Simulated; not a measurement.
# CH₃F₃SZr: trial inputs and their diagnosis

3 inputs were typed for CH₃F₃SZr. Each is run as it stands; the log then has to tell whether the result can be used.

Method: the settings change from run to run; program: unnamed code, Gaussian basis.

## 1. The geometry

An earlier PBE0-D4 in a triple-zeta def2 set relaxation fixed the geometry. Zr takes a core potential in def2 sets; no spin-orbit term is included.

SMILES `C[S][Zr]([F])([F])[F]`, 9 atoms, charge 0, spin multiplicity 1.

Atoms are counted from 1 here; the program's logs count them from 0.

Bond lengths: C1–S2 1.829 Å, C1–H7 1.088 Å, C1–H8 1.088 Å, C1–H9 1.098 Å, S2–Zr3 2.410 Å, Zr3–F4 1.900 Å, Zr3–F5 1.893 Å, Zr3–F6 1.900 Å. Angles: S2–C1–H7 108.9°, S2–C1–H8 108.8°, S2–C1–H9 114.3°, H7–C1–H8 110.4°, H7–C1–H9 107.3°, H8–C1–H9 107.2°, C1–S2–Zr3 88.9°, S2–Zr3–F4 108.4°, S2–Zr3–F5 109.4°, S2–Zr3–F6 108.5°, F4–Zr3–F5 111.3°, F4–Zr3–F6 107.9°, F5–Zr3–F6 111.3°.

## 2. Try 1

Input file in.yaml:

```yaml
crystal:
  periodic: [true, true, true]
  atoms:
    - {symbol: C, position_ang: [0.153873, -1.305603, 0.784699]}
    - {symbol: S, position_ang: [1.421194, -0.648194, -0.357984]}
    - {symbol: Zr, position_ang: [-0.021413, 1.228785, -0.807105]}
    - {symbol: F, position_ang: [-1.669265, 0.570188, -1.487049]}
    - {symbol: F, position_ang: [0.819384, 2.386644, -2.046813]}
    - {symbol: F, position_ang: [-0.379475, 2.118330, 0.833645]}
    - {symbol: H, position_ang: [-0.166539, -2.283441, 0.429793]}
    - {symbol: H, position_ang: [0.586738, -1.387123, 1.780074]}
    - {symbol: H, position_ang: [-0.744497, -0.679586, 0.870750]}
basis:
  gaussian: {orbitals: def2-SVPD}
hamiltonian: {xc: {name: wB97X}}
```

Launch:

```sh
dft run in.yaml --threads 4 --pin off --events-out ev --progress --plain --max-ram 11315MiB
```

The program printed:

```text
Error: YAML parse error: error: line 2 column 3: crystal: missing field `lattice` (a structure is typed as `lattice` and `atoms`, a molecule's as `atoms` in Å alone, or read from a run's directory, `checkpoint`)
 --> <input>:2:3
  |
1 | crystal:
2 |   periodic: [true, true, true]
  |   ^ crystal: missing field `lattice` (a structure is typed as `lattice` and `atoms`, a molecule's as `atoms` in Å alone, or read from a run's directory, `checkpoint`)
3 |   atoms:
4 |     - {symbol: C, position_ang: [0.153873, -1.305603, 0.784699]}
  |
```

It took 0.05 s on 4 threads of Arm Neoverse V2, shared host.

**Diagnosis.** The program refused the input. The molecule is marked periodic without a cell. Fix: set periodic to false, or give a lattice.

## 3. Try 2

Input file in.yaml:

```yaml
crystal:
  periodic: [false, false, false]
  atoms:
    - {symbol: C, position_ang: [0.109486, -1.273818, 0.808240]}
    - {symbol: S, position_ang: [1.283634, -0.641774, -0.377538]}
    - {symbol: Zr, position_ang: [0.099563, 1.270986, -0.728288]}
    - {symbol: F, position_ang: [-1.682807, 0.602443, -1.427709]}
    - {symbol: F, position_ang: [0.896846, 2.371001, -2.053375]}
    - {symbol: F, position_ang: [-0.379478, 2.054177, 0.968650]}
    - {symbol: H, position_ang: [-0.068520, -2.463090, 0.418548]}
    - {symbol: H, position_ang: [0.574518, -1.432825, 1.765720]}
    - {symbol: H, position_ang: [-0.865125, -0.667545, 0.937824]}
basis:
  gaussian: {orbitals: def2-mTZVPP}
total_charge: -2
hamiltonian: {xc: {name: r2SCAN50}, dispersion: d3bj}
```

Same command.

The program printed (excerpt; [...] marks lines left out):

```text
Warning: the engine holds no damping parameters fitted to this dispersion correction and functional, so the run takes those fitted to r2scan50 beside the three-body term, which d3bj leaves out (hamiltonian.dispersion, under Limitations)
Functional definition: r2SCAN50
  name "r2SCAN50"
  cite "Bursch, Neugebauer, Ehlert & Grimme, J. Chem. Phys. 156, 134105 (2022) doi:10.1063/5.0086040"
  cite "Furness, Kaplan, Ning, Perdew & Sun, J. Phys. Chem. Lett. 11, 8208 (2020) doi:10.1021/acs.jpclett.0c02405"
  cite "Furness, Kaplan, Ning, Perdew & Sun, J. Phys. Chem. Lett. 11, 9248 (2020) doi:10.1021/acs.jpclett.0c03077"
  parent r2scan
[...]
1659 factors; their error is unknown
[...]
mean field -21349.57002024 eV, -784.5822269856 hartree, gradient 2.2e-5 eV, S^2 0.000000; 6 other end points of the search recorded, 0 dependent functions left out
reference -21349.57003202 eV, -784.5822274186 hartree; 33, 33 occupied and 133, 133 virtual orbitals, 1659 factors
Total energy: -21349.65243707 eV, -784.5852557480 hartree
```

Wall time 19 s (4 threads of Arm Neoverse V2, shared host); peak memory 0.7 GiB.

What is wrong: The run converged, but a converged run isn't a right one. The charge is far from anything that the molecule holds. Its coordinates are also moved off the relaxed structure (shortest distance 1.08 Å, against 1.09 Å), and have to be restored too. It asks for charge -2; the species has 0. Its energy belongs to another ion. Fix: type the charge that the molecule really has.

## 4. Try 3

Input file in.yaml:

```yaml
crystal:
  periodic: [false, false, false]
  atoms:
    - {symbol: C, position_ang: [0.107711, -0.783362, 0.549290]}
    - {symbol: S, position_ang: [0.852716, -0.388916, -0.250589]}
    - {symbol: Zr, position_ang: [-0.014989, 0.860149, -0.564974]}
    - {symbol: F, position_ang: [-1.001559, 0.399132, -0.892230]}
    - {symbol: F, position_ang: [0.573569, 1.431986, -1.228088]}
    - {symbol: F, position_ang: [-0.227685, 1.482831, 0.500187]}
    - {symbol: H, position_ang: [-0.116577, -1.370064, 0.300855]}
    - {symbol: H, position_ang: [0.352043, -0.832274, 1.246052]}
    - {symbol: H, position_ang: [-0.521148, -0.407752, 0.522450]}
basis:
  gaussian: {orbitals: STO-3G}
magnetization: {spin_polarized: true, initial_magnetization: 2}
hamiltonian: {xc: {name: CAM-B3LYP}}
accuracy: high
output: {forces: true}
```

The command is unchanged.

The program printed (excerpt; [...] marks lines left out):

```text
Functional definition: CAM-B3LYP
  name "CAM-B3LYP"
  cite "Yanai, Tew & Handy, Chem. Phys. Lett. 393, 51 (2004) doi:10.1016/j.cplett.2004.06.011"
  cite "Iikura, Tsuneda, Yanai & Hirao, J. Chem. Phys. 115, 3540 (2001) doi:10.1063/1.1383587"
  cite "Becke, Phys. Rev. A 38, 3098 (1988) doi:10.1103/PhysRevA.38.3098"
  cite "Lee, Yang & Parr, Phys. Rev. B 37, 785 (1988) doi:10.1103/PhysRevB.37.785"
  cite "Vosko, Wilk & Nusair, Can. J. Phys. 58, 1200 (1980) doi:10.1139/p80-159"
[...]
  # Exact exchange under (alpha + beta erf(omega r))/r, Becke's under what is left of 1/r.
[...]
1478 factors; integrals over basis functions are off by at most 4.2e-9 eV
280 factors; integrals over basis functions are off by at most 1.2e-9 eV
[...]
Total energy: -115000.92299528 eV, -4226.2059696511 hartree
Atom 0 at     0.107711    -0.783362     0.549290 Å, force    -9.813787     1.126364    42.059748 eV/Å
Atom 1 at     0.852716    -0.388916    -0.250589 Å, force   111.636684   -41.405022   -42.497117 eV/Å
Atom 2 at    -0.014989     0.860149    -0.564974 Å, force    -5.910918   -67.250188   100.220477 eV/Å
Atom 3 at    -1.001559     0.399132    -0.892230 Å, force  -190.761787   -85.935645   -60.068076 eV/Å
Atom 4 at     0.573569     1.431986    -1.228088 Å, force   166.785097   163.213530  -180.358659 eV/Å
Atom 5 at    -0.227685     1.482831     0.500187 Å, force   -22.560614    70.234777   115.336778 eV/Å
Atom 6 at    -0.116577    -1.370064     0.300855 Å, force   -22.205914   -55.182129   -18.712912 eV/Å
Atom 7 at     0.352043    -0.832274     1.246052 Å, force    11.203844    -3.269254    39.870050 eV/Å
Atom 8 at    -0.521148    -0.407752     0.522450 Å, force   -38.372605    18.467566     4.149712 eV/Å
Dipole moment:    -0.065532    -0.208083     0.246003 e Å
```

Run time: 7 s. Hardware: 4 threads of Arm Neoverse V2, shared host.

Diagnosis: It ended without an error, which proves nothing about the input. The geometry is squeezed well below its size. The shortest distance is 0.68 Å (C1–H7), against 1.09 Å in the relaxed molecule. It also asks for charge 0 and multiplicity 3, another species or state than the molecule above. Its energy is no property of the relaxed molecule. Fix: use the relaxed coordinates, and set charge and spin to those of the species named.

## 5. How the tries ended

```csv
try,level,ended,cause,time
1,wB97X/def2-SVPD,refused,the molecule is marked periodic without a cell,0.05 s
2,r2SCAN50/def2-mTZVPP,converged,the charge is far from anything that the molecule holds,19 s
3,CAM-B3LYP/STO-3G,converged,the geometry is squeezed well below its size,7 s
```

1 refused, 2 converged. A refusal costs next to no computing time. The dangerous case is the input that converges on a wrong geometry, charge, spin, basis or grid: often only a look at the input shows it.

A small anion of this charge may not be bound in the gas phase; the finite basis can hold electrons that would leave.
